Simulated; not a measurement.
Molecular dynamics of Si8CO17

Input file:

```yaml
accuracy: low
crystal:
  lattice:
    - [7.12, 0.0, 0.0]
    - [0.0, 7.12, 0.0]
    - [0.0, 0.0, 20.23]
  atoms:
    - { symbol: Si, position: [0.0, 0.0, 0.2254078] }
    - { symbol: Si, position: [0.25, 0.75, 0.1374197] }
    - { symbol: O, position: [0.125, 0.625, 0.0934256] }
    - { symbol: O, position: [0.125, 0.875, 0.1814137] }
    - { symbol: O, position: [0.375, 0.875, 0.0934256] }
    - { symbol: O, position: [0.375, 0.625, 0.1814137] }
    - { symbol: Si, position: [0.0, 0.5, 0.0494315] }
    - { symbol: Si, position: [0.25, 0.25, 0.3133959] }
    - { symbol: O, position: [0.125, 0.125, 0.2694019] }
    - { symbol: O, position: [0.125, 0.375, 0.35739] }
    - { symbol: O, position: [0.375, 0.375, 0.2694019] }
    - { symbol: O, position: [0.375, 0.125, 0.35739] }
    - { symbol: Si, position: [0.5, 0.0, 0.0494315] }
    - { symbol: Si, position: [0.75, 0.75, 0.3133959] }
    - { symbol: O, position: [0.625, 0.625, 0.2694019] }
    - { symbol: O, position: [0.625, 0.875, 0.35739] }
    - { symbol: O, position: [0.875, 0.875, 0.2694019] }
    - { symbol: O, position: [0.875, 0.625, 0.35739] }
    - { symbol: Si, position: [0.5, 0.5, 0.2254078] }
    - { symbol: Si, position: [0.75, 0.25, 0.1374197] }
    - { symbol: O, position: [0.625, 0.125, 0.0934256] }
    - { symbol: O, position: [0.625, 0.375, 0.1814137] }
    - { symbol: O, position: [0.875, 0.375, 0.0934256] }
    - { symbol: O, position: [0.875, 0.125, 0.1814137] }
    - { symbol: C, position: [0.4421667, 0.5838492, 0.4680987] }
    - { symbol: O, position: [0.4421667, 0.5838492, 0.5254393] }
basis:
  ecutwfc: 420.0
kpoints:
  mp_grid: { grid: [1, 1, 1] }
hamiltonian:
  xc: pbe
  pseudopotentials: { kind: paw, paw: { folder: soft_1 } }
scf:
  occupations: { method: fermi_dirac, width: 0.05 }
  lower_state_search: "off"
md:
  timestep: 1
  n_steps: 280
  ensemble: nve
  initial_velocities: zero
  seed: 411198
  initial_site_velocities:
    - { site: 24, velocity: [0.0, 0.0, -0.0083] }
    - { site: 25, velocity: [0.0, 0.0, -0.0083] }
  constraints: [{ sites: [2, 4, 6, 12, 20, 22] }]
```

Command:

```bash
$ dft run input.yaml --threads 1 --pin off --max-ram 3072MiB --backend cpu --events-out ev --progress --plain --runs-dir out
```

It starts from an unrelaxed structure (largest force component 4.71 eV/Å).

Output, in part (step lines):

```
md step     0: t =     0.00 fs  T =    38.7 K  F+E_penalty+E_count = -14985.42509764 eV  E_kin = 0.099995 eV  conserved = -14985.32510271 eV  (22 SCF iters)
md step     1: t =     1.00 fs  T =    50.5 K  F+E_penalty+E_count = -14985.45591079 eV  E_kin = 0.130425 eV  conserved = -14985.32548538 eV  (9 SCF iters)
md step     2: t =     2.00 fs  T =    83.4 K  F+E_penalty+E_count = -14985.54216712 eV  E_kin = 0.215646 eV  conserved = -14985.32652082 eV  (11 SCF iters)
md step     3: t =     3.00 fs  T =   131.4 K  F+E_penalty+E_count = -14985.66763487 eV  E_kin = 0.339746 eV  conserved = -14985.32788851 eV  (13 SCF iters)
md step     4: t =     4.00 fs  T =   186.4 K  F+E_penalty+E_count = -14985.81091784 eV  E_kin = 0.481769 eV  conserved = -14985.32914849 eV  (13 SCF iters)
md step     5: t =     5.00 fs  T =   240.7 K  F+E_penalty+E_count = -14985.95226802 eV  E_kin = 0.622353 eV  conserved = -14985.32991544 eV  (6 SCF iters)
md step     6: t =     6.00 fs  T =   289.9 K  F+E_penalty+E_count = -14986.07942471 eV  E_kin = 0.749355 eV  conserved = -14985.33007017 eV  (5 SCF iters)
md step     7: t =     7.00 fs  T =   332.4 K  F+E_penalty+E_count = -14986.18930147 eV  E_kin = 0.859448 eV  conserved = -14985.32985354 eV  (4 SCF iters)
[... lines left out ...]
md step   280: t =   280.00 fs  T =   843.3 K  F+E_penalty+E_count = -14987.50664952 eV  E_kin = 2.179991 eV  conserved = -14985.32665845 eV  (9 SCF iters)
```

The steps, from the saved trajectory:

| time (fs) | T (K) | potential energy less start (eV) | conserved less start (meV/atom) |
| --- | --- | --- | --- |
| 0.0 | 39 | 0.000 | 0.00 |
| 9.0 | 401 | -0.942 | -0.18 |
| 18.0 | 551 | -1.328 | -0.14 |
| 27.0 | 761 | -1.872 | -0.19 |
| 36.0 | 766 | -1.885 | -0.14 |
| 45.0 | 934 | -2.317 | -0.11 |
| 54.0 | 1242 | -3.115 | -0.15 |
| 63.0 | 1202 | -3.011 | -0.11 |
| 72.0 | 1112 | -2.779 | -0.18 |
| 81.0 | 884 | -2.190 | -0.12 |
| 90.0 | 903 | -2.238 | -0.16 |
| 99.0 | 997 | -2.482 | -0.16 |
| 108.0 | 828 | -2.047 | -0.20 |
| 117.0 | 447 | -1.059 | -0.12 |
| 126.0 | 636 | -1.550 | -0.20 |
| 135.0 | 612 | -1.487 | -0.20 |
| 144.0 | 435 | -1.027 | -0.11 |
| 153.0 | 952 | -2.367 | -0.26 |
| 162.0 | 911 | -2.259 | -0.12 |
| 171.0 | 1073 | -2.681 | -0.24 |
| 180.0 | 1274 | -3.198 | -0.14 |
| 189.0 | 1414 | -3.564 | -0.35 |
| 198.0 | 855 | -2.112 | -0.06 |
| 207.0 | 1337 | -3.363 | -0.26 |
| 216.0 | 1242 | -3.114 | -0.16 |
| 225.0 | 868 | -2.150 | -0.21 |
| 234.0 | 741 | -1.821 | -0.21 |
| 243.0 | 633 | -1.539 | -0.07 |
| 252.0 | 620 | -1.510 | -0.23 |
| 261.0 | 631 | -1.535 | -0.16 |
| 270.0 | 1155 | -2.895 | -0.37 |
| 279.0 | 799 | -1.964 | 0.01 |

All steps were run. The conserved energy stayed within 0.44 meV per atom of its start (net change -0.06 meV per atom), so the integration is sound. A run of 0.28 ps of so small a system gives no equilibrium averages. Limits of this set-up: coarse k mesh, thin slab, slab without dipole correction, no dispersion correction for a molecule that may bind weakly, low accuracy level.

Mean squared displacements from the first frame to the last: Si 0.03 Å², O 0.31 Å², C 1.52 Å².

Last frame:

```xyz
26
Lattice="7.1200 0.0000 0.0000 0.0000 7.1200 0.0000 0.0000 0.0000 20.2300" Properties=species:S:1:pos:R:3
Si 0.000 -0.049 4.650
Si 1.727 5.400 2.883
O 0.890 4.450 1.890
O 0.658 6.480 3.303
O 2.670 6.230 1.890
O 2.558 4.560 3.872
Si 0.000 3.560 1.000
Si 1.656 1.669 6.499
O 1.194 0.796 5.336
O 0.865 2.159 7.756
O 2.447 2.621 5.582
O 2.102 1.068 7.873
Si 3.560 0.000 1.000
Si 5.455 5.414 6.473
O 4.453 4.588 5.651
O 5.072 6.173 7.754
O 6.255 5.865 5.236
O 6.085 5.019 7.821
Si 3.486 3.599 4.856
Si 5.307 1.814 2.942
O 4.450 0.890 1.890
O 4.409 2.710 3.856
O 6.230 2.670 1.890
O 6.086 1.017 4.079
C 2.609 4.460 10.538
O 2.422 4.290 11.659
```

Time of the run: 29 min on 1 thread of Arm Neoverse V1, on a shared host, peak memory 0.77 GiB.
